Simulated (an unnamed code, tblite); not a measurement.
# The cluster V₄O₃: isomers from a random search, part 2 of 3

Which shape does the cluster V₄O₃ prefer? Candidates from a tight-binding search are relaxed and compared.

unnamed code, Gaussian basis; relaxed with PBE-D4/def2-SVP, singlet. The steps go on from the part before.

### 6 Candidate A, GFN1-xTB

Tight binding, by tblite at 300 K electronic temperature and without a spin-polarisation term:

```python
tblite.interface.Calculator('GFN1-xTB', numbers, positions, charge=0, uhf=0).singlepoint()
```

Energy -534.6438 eV, HOMO -11.82 eV, LUMO -11.74 eV.

### 7 Candidate A, GFN2-xTB

Tight binding, by tblite at 300 K electronic temperature and without a spin-polarisation term:

```python
tblite.interface.Calculator('GFN2-xTB', numbers, positions, charge=0, uhf=0).singlepoint()
```

Energy -540.0085 eV, HOMO -9.30 eV, LUMO -9.17 eV.

### 8 Candidate A, PBE0-D4/def2-TZVP

start.molden holds the orbitals of an earlier run on this state, given as this run's starting guess.

in.yaml

```yaml
crystal:
  periodic: [false, false, false]
  atoms:
    - {symbol: V, position_ang: [0.788456, -0.082239, -1.419295]}
    - {symbol: V, position_ang: [0.360909, 1.584895, -0.023302]}
    - {symbol: V, position_ang: [-1.231090, -0.205310, -0.285653]}
    - {symbol: V, position_ang: [0.698515, -0.490986, 0.954091]}
    - {symbol: O, position_ang: [-0.938938, -1.227521, 1.178583]}
    - {symbol: O, position_ang: [-1.441056, 1.548508, -0.084986]}
    - {symbol: O, position_ang: [1.763215, -1.127358, -0.319439]}
basis:
  gaussian: {orbitals: def2-TZVP, initial_orbitals: start.molden}
hamiltonian: {xc: pbe0, dispersion: d4}
scf: {omitted_lower_state_checks: [starts]}
output: {orbitals: {seedname: orbitals}}
```

Command:

```bash
$ dft run in.yaml --threads 4 --pin off --events-out ev --progress --plain --max-ram 4787MiB
```

Output, cut to the lines that bear on the results:

```text
Functional definition: PBE0
  name "PBE0"
  cite "Adamo & Barone, J. Chem. Phys. 110, 6158 (1999) doi:10.1063/1.478522"
  cite "Perdew, Burke & Ernzerhof, Phys. Rev. Lett. 77, 3865 (1996) doi:10.1103/PhysRevLett.77.3865"
  parent pbe
[...]
2481 factors; their error is unknown
[...]
mean field -108865.42872763 eV, -4000.7307141026 hartree, gradient 1.9e-5 eV, S^2 0.000000; 0 other end points of the search recorded, 0 dependent functions left out
reference -108865.42876971 eV, -4000.7307156490 hartree; 58, 58 occupied and 215, 215 virtual orbitals, 2481 factors
Total energy: -108865.66864998 eV, -4000.7395310863 hartree
Checks for a lower state left out: starts
```

Wall time 24 s (4 threads of Arm Neoverse V2, shared host); peak memory 1.3 GiB.

From the report: HOMO -4.54 eV, LUMO -2.69 eV.

### 9 Candidate A, PBE-D4/def2-TZVP

in.yaml, as its differences from that of step 8:

```diff
@@ -12,4 +12,4 @@
   gaussian: {orbitals: def2-TZVP, initial_orbitals: start.molden}
-hamiltonian: {xc: pbe0, dispersion: d4}
+hamiltonian: {xc: pbe, dispersion: d4}
 scf: {omitted_lower_state_checks: [starts]}
-output: {orbitals: {seedname: orbitals}}
+output: {forces: true, orbitals: {seedname: orbitals}}
```

The command is unchanged.

Output, cut to the lines that bear on the results:

```text
Functional definition: PBE
  name "PBE"
  cite "Perdew, Burke & Ernzerhof, Phys. Rev. Lett. 77, 3865 (1996) doi:10.1103/PhysRevLett.77.3865"
  parent pbe
[...]
2189 factors; their error is unknown
[...]
mean field -108870.23509744 eV, -4000.9073449352 hartree, gradient 1.2e-5 eV, S^2 0.000000; 0 other end points of the search recorded, 0 dependent functions left out
[...]
Atom 3 at     0.698515    -0.490986     0.954091 Å, force     0.198014    -0.135609     0.364738 eV/Å
Atom 4 at    -0.938938    -1.227521     1.178583 Å, force    -0.128518    -0.167841     0.160905 eV/Å
Atom 5 at    -1.441056     1.548508    -0.084986 Å, force    -0.233617     0.182891    -0.007797 eV/Å
Atom 6 at     1.763215    -1.127358    -0.319439 Å, force     0.240202    -0.173221    -0.000729 eV/Å
Dipole moment:     0.280335     0.366548    -0.351958 e Å
Checks for a lower state left out: starts
```

Run time: 7 s. Hardware: 4 threads of Arm Neoverse V2, shared host; peak memory 0.64 GiB.

HOMO -3.86 eV, LUMO -3.46 eV.

### 10 Candidate A, r2SCAN-D4/def2-TZVP

in.yaml, as its differences from that of step 9:

```diff
@@ -12,4 +12,4 @@
   gaussian: {orbitals: def2-TZVP, initial_orbitals: start.molden}
-hamiltonian: {xc: pbe, dispersion: d4}
+hamiltonian: {xc: r2scan, dispersion: d4}
 scf: {omitted_lower_state_checks: [starts]}
-output: {forces: true, orbitals: {seedname: orbitals}}
+output: {orbitals: {seedname: orbitals}}
```

Launched as before.

Output, cut to the lines that bear on the results:

```text
Functional definition: r2SCAN
  name "r2SCAN"
  cite "Furness, Kaplan, Ning, Perdew & Sun, J. Phys. Chem. Lett. 11, 8208 (2020) doi:10.1021/acs.jpclett.0c02405"
  cite "Furness, Kaplan, Ning, Perdew & Sun, J. Phys. Chem. Lett. 11, 9248 (2020) doi:10.1021/acs.jpclett.0c03077"
  parent r2scan
[...]
2189 factors; their error is unknown
[...]
mean field -108892.67388233 eV, -4001.7319550703 hartree, gradient 2.7e-5 eV, S^2 0.000000; 0 other end points of the search recorded, 0 dependent functions left out
reference -108892.67390220 eV, -4001.7319558005 hartree; 58, 58 occupied and 215, 215 virtual orbitals, 2189 factors
Total energy: -108892.73093704 eV, -4001.7340517922 hartree
Checks for a lower state left out: starts
```

Run time: 15 s. Hardware: 4 threads of Arm Neoverse V2, shared host; peak memory 0.69 GiB.

HOMO -3.90 eV, LUMO -3.40 eV.

### 11 Candidate A, PBE-QIDH/def2-TZVP

in.yaml, as its differences from that of step 10:

```diff
@@ -12,4 +12,3 @@
   gaussian: {orbitals: def2-TZVP, initial_orbitals: start.molden}
-hamiltonian: {xc: r2scan, dispersion: d4}
+hamiltonian: {xc: {name: PBE-QIDH}}
 scf: {omitted_lower_state_checks: [starts]}
-output: {orbitals: {seedname: orbitals}}
```

The command is unchanged.

Output, cut to the lines that bear on the results:

```text
Functional definition: PBE-QIDH
  name "PBE-QIDH"
  cite "Brémond, Sancho-García, Pérez-Jiménez & Adamo, J. Chem. Phys. 141, 031101 (2014) doi:10.1063/1.4890314"
  cite "Perdew, Burke & Ernzerhof, Phys. Rev. Lett. 77, 3865 (1996) doi:10.1103/PhysRevLett.77.3865"
[...]
2200 factors; integrals over basis functions are off by at most 1.1e-3 eV
[...]
23 core orbitals not correlated: weight in the atoms' cores, before any rotation towards them, 1.000 or more for the frozen orbitals, at most 0.000 for the correlated occupied ones
reference -108817.65449976 eV, -3998.9750436109 hartree; 35, 35 occupied and 215, 215 virtual orbitals, 2200 factors
second order -92.35248261 eV of doubles, -0.00000000 eV of singles
Total energy: -108848.43866063 eV, -4000.1063406567 hartree
Checks for a lower state left out: starts
```

Run time: 52 s. Hardware: 4 threads of Arm Neoverse V2, shared host; peak memory 1.3 GiB.

 Doubts: restricted state is unstable towards broken spin symmetry.

### 12 Candidate A, LDA/def2-TZVP

in.yaml, as its differences from that of step 11:

```diff
@@ -12,3 +12,4 @@
   gaussian: {orbitals: def2-TZVP, initial_orbitals: start.molden}
-hamiltonian: {xc: {name: PBE-QIDH}}
+hamiltonian: {xc: lda}
 scf: {omitted_lower_state_checks: [starts]}
+output: {orbitals: {seedname: orbitals}}
```

Launched as before.

Output, cut to the lines that bear on the results:

```text
Functional definition: SPW92
  name "SPW92"
  cite "Dirac, Proc. Camb. Phil. Soc. 26, 376 (1930) doi:10.1017/S0305004100016108"
  cite "Slater, Phys. Rev. 81, 385 (1951) doi:10.1103/PhysRev.81.385"
  cite "Perdew & Wang, Phys. Rev. B 45, 13244 (1992) doi:10.1103/PhysRevB.45.13244"
[...]
2189 factors; their error is unknown
[...]
mean field -108627.19204196 eV, -3991.9756773866 hartree, gradient 1.0e-5 eV, S^2 0.000000; 0 other end points of the search recorded, 0 dependent functions left out
reference -108627.19209495 eV, -3991.9756793340 hartree; 58, 58 occupied and 215, 215 virtual orbitals, 2189 factors
Total energy: -108627.19209495 eV, -3991.9756793340 hartree
Checks for a lower state left out: starts
```

It took 3.5 s on 4 threads of Arm Neoverse V2, shared host; peak memory 0.63 GiB.

HOMO -4.08 eV, LUMO -3.72 eV.

### 13 Candidate A, BHLYP-D4/def2-TZVP

in.yaml, as its differences from that of step 12:

```diff
@@ -12,3 +12,3 @@
   gaussian: {orbitals: def2-TZVP, initial_orbitals: start.molden}
-hamiltonian: {xc: lda}
+hamiltonian: {xc: {name: BHLYP}, dispersion: d4}
 scf: {omitted_lower_state_checks: [starts]}
```

Same command.

Output, cut to the lines that bear on the results:

```text
Functional definition: BHLYP
  name "BHLYP"
  cite "Becke, J. Chem. Phys. 98, 1372 (1993) doi:10.1063/1.464304"
  cite "Becke, Phys. Rev. A 38, 3098 (1988) doi:10.1103/PhysRevA.38.3098"
  cite "Lee, Yang & Parr, Phys. Rev. B 37, 785 (1988) doi:10.1103/PhysRevB.37.785"
[...]
2675 factors; their error is unknown
[...]
mean field -108881.93393095 eV, -4001.3372691369 hartree, gradient 1.1e-5 eV, S^2 0.000000; 0 other end points of the search recorded, 0 dependent functions left out
reference -108881.93410955 eV, -4001.3372757003 hartree; 58, 58 occupied and 215, 215 virtual orbitals, 2675 factors
Total energy: -108882.40400032 eV, -4001.3545438676 hartree
Checks for a lower state left out: starts
```

Run time: 1.8 min. Hardware: 4 threads of Arm Neoverse V2, shared host; peak memory 1.4 GiB.

HOMO -5.47 eV, LUMO -1.65 eV.

### 14 Candidate A, PBE-D4/def2-SVP

in.yaml, as its differences from that of step 13:

```diff
@@ -11,4 +11,4 @@
 basis:
-  gaussian: {orbitals: def2-TZVP, initial_orbitals: start.molden}
-hamiltonian: {xc: {name: BHLYP}, dispersion: d4}
+  gaussian: {orbitals: def2-SVP, initial_orbitals: start.molden}
+hamiltonian: {xc: pbe, dispersion: d4}
 scf: {omitted_lower_state_checks: [starts]}
```

Same command.

Output, cut to the lines that bear on the results:

```text
Functional definition: PBE
  name "PBE"
  cite "Perdew, Burke & Ernzerhof, Phys. Rev. Lett. 77, 3865 (1996) doi:10.1103/PhysRevLett.77.3865"
  parent pbe
[...]
1957 factors; their error is unknown
[...]
mean field -108849.00939550 eV, -4000.1273147760 hartree, gradient 9.2e-6 eV, S^2 0.000000; 0 other end points of the search recorded, 0 dependent functions left out
reference -108849.00944980 eV, -4000.1273167717 hartree; 58, 58 occupied and 108, 108 virtual orbitals, 1957 factors
Total energy: -108849.29200606 eV, -4000.1377005227 hartree
Checks for a lower state left out: starts
```

Run time: 3.6 s. Hardware: 4 threads of Arm Neoverse V2, shared host.

From the report: HOMO -3.62 eV, LUMO -3.20 eV.

### 15 Candidate A, PBE0-D4/def2-SVP

in.yaml, as its differences from that of step 14:

```diff
@@ -12,3 +12,3 @@
   gaussian: {orbitals: def2-SVP, initial_orbitals: start.molden}
-hamiltonian: {xc: pbe, dispersion: d4}
+hamiltonian: {xc: pbe0, dispersion: d4}
 scf: {omitted_lower_state_checks: [starts]}
```

Launched as before.

Output, cut to the lines that bear on the results:

```text
Functional definition: PBE0
  name "PBE0"
  cite "Adamo & Barone, J. Chem. Phys. 110, 6158 (1999) doi:10.1063/1.478522"
  cite "Perdew, Burke & Ernzerhof, Phys. Rev. Lett. 77, 3865 (1996) doi:10.1103/PhysRevLett.77.3865"
  parent pbe
[...]
1778 factors; integrals over basis functions are off by at most 1.0e-3 eV
[...]
mean field -108844.28094320 eV, -3999.9535473591 hartree, gradient 4.6e-5 eV, S^2 0.000000; 0 other end points of the search recorded, 0 dependent functions left out
reference -108844.28098543 eV, -3999.9535489110 hartree; 58, 58 occupied and 108, 108 virtual orbitals, 1778 factors
Total energy: -108844.52086570 eV, -3999.9623643483 hartree
Checks for a lower state left out: starts
```

Wall time 6.5 s (4 threads of Arm Neoverse V2, shared host); peak memory 0.59 GiB.

HOMO -4.35 eV, LUMO -2.42 eV.

### 16 Candidate A, CCSD(T)/def2-SVP

in.yaml, as its differences from that of step 15:

```diff
@@ -12,3 +12,3 @@
   gaussian: {orbitals: def2-SVP, initial_orbitals: start.molden}
-hamiltonian: {xc: pbe0, dispersion: d4}
+correlation: {method: ccsd_t}
 scf: {omitted_lower_state_checks: [starts]}
```

Same command.

Output, cut to the lines that bear on the results:

```text
Functional definition: HF
  name "HF"
  cite "Fock, Z. Phys. 61, 126 (1930) doi:10.1007/BF01340294"
  parent pbe
[...]
1778 factors; integrals over basis functions are off by at most 1.0e-3 eV
[...]
mean field -108710.02794058 eV, -3995.0198405127 hartree, gradient 3.1e-6 eV, S^2 0.000000; 0 other end points of the search recorded, 0 dependent functions left out; unrestricted orbitals would lower it
[...]
unrestricted determinant -108715.15999667 eV, -3995.2084400956 hartree, S^2 5.3520
[...]
second order -53.77623500 eV of doubles, -0.00000000 eV of singles
cycle   1  -46.51195352 eV  change     7.3e0 eV  update   6.3e-1
[...]
cycle  42  -56.31674573 eV  change    9.5e-6 eV  update   2.0e-5
perturbative correction -9.20819989 eV, -0.3383951046 hartree
WARN: the results are in doubt because among natural orbitals the method converges to other amplitudes
Total energy: -108775.55288620 eV, -3997.4278378498 hartree
In doubt: among natural orbitals the method converges to other amplitudes
Checks for a lower state left out: starts
```

It took 6.8 min on 4 threads of Arm Neoverse V2, shared host; peak memory 2.1 GiB.

Report: Hartree-Fock HOMO -6.62 eV, LUMO -0.03 eV; T1 0.152. Doubts: state flagged by the program, large T1 diagnostic, restricted state is unstable towards broken spin symmetry.

### 17 Candidate A, MP2/def2-TZVP

in.yaml, as its differences from that of step 16:

```diff
@@ -11,4 +11,4 @@
 basis:
-  gaussian: {orbitals: def2-SVP, initial_orbitals: start.molden}
-correlation: {method: ccsd_t}
+  gaussian: {orbitals: def2-TZVP, initial_orbitals: start.molden}
+correlation: {method: mp2}
 scf: {omitted_lower_state_checks: [starts]}
```

The command is unchanged.

Output, cut to the lines that bear on the results:

```text
Functional definition: HF
  name "HF"
  cite "Fock, Z. Phys. 61, 126 (1930) doi:10.1007/BF01340294"
  parent pbe
[...]
2200 factors; integrals over basis functions are off by at most 1.1e-3 eV
[...]
mean field -108731.39610462 eV, -3995.8051060574 hartree, gradient 3.7e-6 eV, S^2 0.000000; 0 other end points of the search recorded, 0 dependent functions left out; unrestricted orbitals would lower it
[...]
unrestricted determinant -108738.67399917 eV, -3996.0725637489 hartree, S^2 5.9436
23 core orbitals not correlated: weight in the atoms' cores, before any rotation towards them, 1.000 or more for the frozen orbitals, at most 0.000 for the correlated occupied ones
reference -108731.39610462 eV, -3995.8051060574 hartree; 35, 35 occupied and 215, 215 virtual orbitals, 2200 factors
second order -70.41229235 eV of doubles, -0.00000000 eV of singles
Total energy: -108801.80839697 eV, -3998.3927100740 hartree
Checks for a lower state left out: starts
```

Run time: 3 min. Hardware: 4 threads of Arm Neoverse V2, shared host; peak memory 1.9 GiB.

Report: Hartree-Fock HOMO -6.57 eV, LUMO -0.14 eV. Doubts: restricted state is unstable towards broken spin symmetry.

### 18 Candidate B, GFN1-xTB

Tight binding, by tblite at 300 K electronic temperature and without a spin-polarisation term:

```python
tblite.interface.Calculator('GFN1-xTB', numbers, positions, charge=0, uhf=0).singlepoint()
```

Energy -530.6669 eV, HOMO -11.24 eV, LUMO -11.12 eV.

### 19 Candidate B, GFN2-xTB

Tight binding, by tblite at 300 K electronic temperature and without a spin-polarisation term:

```python
tblite.interface.Calculator('GFN2-xTB', numbers, positions, charge=0, uhf=0).singlepoint()
```

Energy -534.4951 eV, HOMO -8.82 eV, LUMO -8.55 eV.

### 20 Candidate B, PBE0-D4/def2-TZVP

in.yaml

```yaml
crystal:
  periodic: [false, false, false]
  atoms:
    - {symbol: V, position_ang: [-0.243714, -0.611046, -1.552356]}
    - {symbol: V, position_ang: [1.325400, 0.513969, -0.905926]}
    - {symbol: V, position_ang: [-1.297469, -0.742617, 1.714225]}
    - {symbol: V, position_ang: [0.037876, 0.214800, 2.264395]}
    - {symbol: O, position_ang: [1.069150, 0.583863, 0.809601]}
    - {symbol: O, position_ang: [0.202654, 1.008410, -2.248593]}
    - {symbol: O, position_ang: [-1.093897, -0.967369, -0.081326]}
basis:
  gaussian: {orbitals: def2-TZVP, initial_orbitals: start.molden}
hamiltonian: {xc: pbe0, dispersion: d4}
scf: {omitted_lower_state_checks: [starts]}
output: {orbitals: {seedname: orbitals}}
```

Launched as before.

Output, cut to the lines that bear on the results:

```text
Functional definition: PBE0
  name "PBE0"
  cite "Adamo & Barone, J. Chem. Phys. 110, 6158 (1999) doi:10.1063/1.478522"
  cite "Perdew, Burke & Ernzerhof, Phys. Rev. Lett. 77, 3865 (1996) doi:10.1103/PhysRevLett.77.3865"
  parent pbe
[...]
2481 factors; their error is unknown
[...]
mean field -108863.01098049 eV, -4000.6418635340 hartree, gradient 2.3e-5 eV, S^2 0.000000; 0 other end points of the search recorded, 0 dependent functions left out
reference -108863.01101679 eV, -4000.6418648679 hartree; 58, 58 occupied and 215, 215 virtual orbitals, 2481 factors
Total energy: -108863.33091360 eV, -4000.6536208590 hartree
Checks for a lower state left out: starts
```

It took 45 s on 4 threads of Arm Neoverse V2, shared host; peak memory 2 GiB.

HOMO -4.18 eV, LUMO -2.67 eV.

### 21 Candidate B, PBE-D4/def2-TZVP

in.yaml, as its differences from that of step 20:

```diff
@@ -12,4 +12,4 @@
   gaussian: {orbitals: def2-TZVP, initial_orbitals: start.molden}
-hamiltonian: {xc: pbe0, dispersion: d4}
+hamiltonian: {xc: pbe, dispersion: d4}
 scf: {omitted_lower_state_checks: [starts]}
-output: {orbitals: {seedname: orbitals}}
+output: {forces: true, orbitals: {seedname: orbitals}}
```

The command is unchanged.

Output, cut to the lines that bear on the results:

```text
Functional definition: PBE
  name "PBE"
  cite "Perdew, Burke & Ernzerhof, Phys. Rev. Lett. 77, 3865 (1996) doi:10.1103/PhysRevLett.77.3865"
  parent pbe
[...]
2189 factors; their error is unknown
[...]
mean field -108867.88329967 eV, -4000.8209179611 hartree, gradient 4.4e-5 eV, S^2 0.000000; 0 other end points of the search recorded, 0 dependent functions left out
[...]
Atom 3 at     0.037876     0.214800     2.264395 Å, force     0.133961     0.142735     0.313705 eV/Å
Atom 4 at     1.069150     0.583863     0.809601 Å, force     0.159713     0.101534     0.096031 eV/Å
Atom 5 at     0.202654     1.008410    -2.248593 Å, force    -0.052262     0.197613    -0.211627 eV/Å
Atom 6 at    -1.093897    -0.967369    -0.081326 Å, force    -0.164608    -0.129393    -0.037428 eV/Å
Dipole moment:     0.031421    -0.312662     0.468078 e Å
Checks for a lower state left out: starts
```

Run time: 7.5 s. Hardware: 4 threads of Arm Neoverse V2, shared host; peak memory 0.61 GiB.

HOMO -3.68 eV, LUMO -3.31 eV.

### 22 Candidate B, r2SCAN-D4/def2-TZVP

in.yaml, as its differences from that of step 21:

```diff
@@ -12,4 +12,4 @@
   gaussian: {orbitals: def2-TZVP, initial_orbitals: start.molden}
-hamiltonian: {xc: pbe, dispersion: d4}
+hamiltonian: {xc: r2scan, dispersion: d4}
 scf: {omitted_lower_state_checks: [starts]}
-output: {forces: true, orbitals: {seedname: orbitals}}
+output: {orbitals: {seedname: orbitals}}
```

The command is unchanged.

Output, cut to the lines that bear on the results:

```text
Functional definition: r2SCAN
  name "r2SCAN"
  cite "Furness, Kaplan, Ning, Perdew & Sun, J. Phys. Chem. Lett. 11, 8208 (2020) doi:10.1021/acs.jpclett.0c02405"
  cite "Furness, Kaplan, Ning, Perdew & Sun, J. Phys. Chem. Lett. 11, 9248 (2020) doi:10.1021/acs.jpclett.0c03077"
  parent r2scan
[...]
2189 factors; their error is unknown
[...]
mean field -108890.19530300 eV, -4001.6408689600 hartree, gradient 8.9e-6 eV, S^2 0.000000; 0 other end points of the search recorded, 0 dependent functions left out
reference -108890.19531909 eV, -4001.6408695511 hartree; 58, 58 occupied and 215, 215 virtual orbitals, 2189 factors
Total energy: -108890.27185960 eV, -4001.6436823631 hartree
Checks for a lower state left out: starts
```

It took 14 s on 4 threads of Arm Neoverse V2, shared host; peak memory 0.67 GiB.

Report: HOMO -3.64 eV, LUMO -3.23 eV.

### 23 Candidate B, PBE-QIDH/def2-TZVP

in.yaml, as its differences from that of step 22:

```diff
@@ -12,4 +12,3 @@
   gaussian: {orbitals: def2-TZVP, initial_orbitals: start.molden}
-hamiltonian: {xc: r2scan, dispersion: d4}
+hamiltonian: {xc: {name: PBE-QIDH}}
 scf: {omitted_lower_state_checks: [starts]}
-output: {orbitals: {seedname: orbitals}}
```

The command is unchanged.

Output, cut to the lines that bear on the results:

```text
Functional definition: PBE-QIDH
  name "PBE-QIDH"
  cite "Brémond, Sancho-García, Pérez-Jiménez & Adamo, J. Chem. Phys. 141, 031101 (2014) doi:10.1063/1.4890314"
  cite "Perdew, Burke & Ernzerhof, Phys. Rev. Lett. 77, 3865 (1996) doi:10.1103/PhysRevLett.77.3865"
[...]
2198 factors; integrals over basis functions are off by at most 1.4e-3 eV
[...]
23 core orbitals not correlated: weight in the atoms' cores, before any rotation towards them, 1.000 or more for the frozen orbitals, at most 0.000 for the correlated occupied ones
reference -108816.44323802 eV, -3998.9305305629 hartree; 35, 35 occupied and 215, 215 virtual orbitals, 2198 factors
second order -94.92453247 eV of doubles, -0.00000000 eV of singles
Total energy: -108848.08474885 eV, -4000.0933346383 hartree
Checks for a lower state left out: starts
```

Run time: 88 s. Hardware: 4 threads of Arm Neoverse V2, shared host; peak memory 1.4 GiB.

 Doubts: restricted state is unstable towards broken spin symmetry.

### 24 Candidate B, LDA/def2-TZVP

in.yaml, as its differences from that of step 23:

```diff
@@ -12,3 +12,4 @@
   gaussian: {orbitals: def2-TZVP, initial_orbitals: start.molden}
-hamiltonian: {xc: {name: PBE-QIDH}}
+hamiltonian: {xc: lda}
 scf: {omitted_lower_state_checks: [starts]}
+output: {orbitals: {seedname: orbitals}}
```

Same command.

Output, cut to the lines that bear on the results:

```text
Functional definition: SPW92
  name "SPW92"
  cite "Dirac, Proc. Camb. Phil. Soc. 26, 376 (1930) doi:10.1017/S0305004100016108"
  cite "Slater, Phys. Rev. 81, 385 (1951) doi:10.1103/PhysRev.81.385"
  cite "Perdew & Wang, Phys. Rev. B 45, 13244 (1992) doi:10.1103/PhysRevB.45.13244"
[...]
2189 factors; their error is unknown
[...]
mean field -108624.90242919 eV, -3991.8915356694 hartree, gradient 2.6e-5 eV, S^2 0.000000; 0 other end points of the search recorded, 0 dependent functions left out
reference -108624.90247519 eV, -3991.8915373600 hartree; 58, 58 occupied and 215, 215 virtual orbitals, 2189 factors
Total energy: -108624.90247519 eV, -3991.8915373600 hartree
Checks for a lower state left out: starts
```

It took 3.8 s on 4 threads of Arm Neoverse V2, shared host; peak memory 0.61 GiB.

HOMO -3.93 eV, LUMO -3.56 eV.

[end of part 2 of 3]
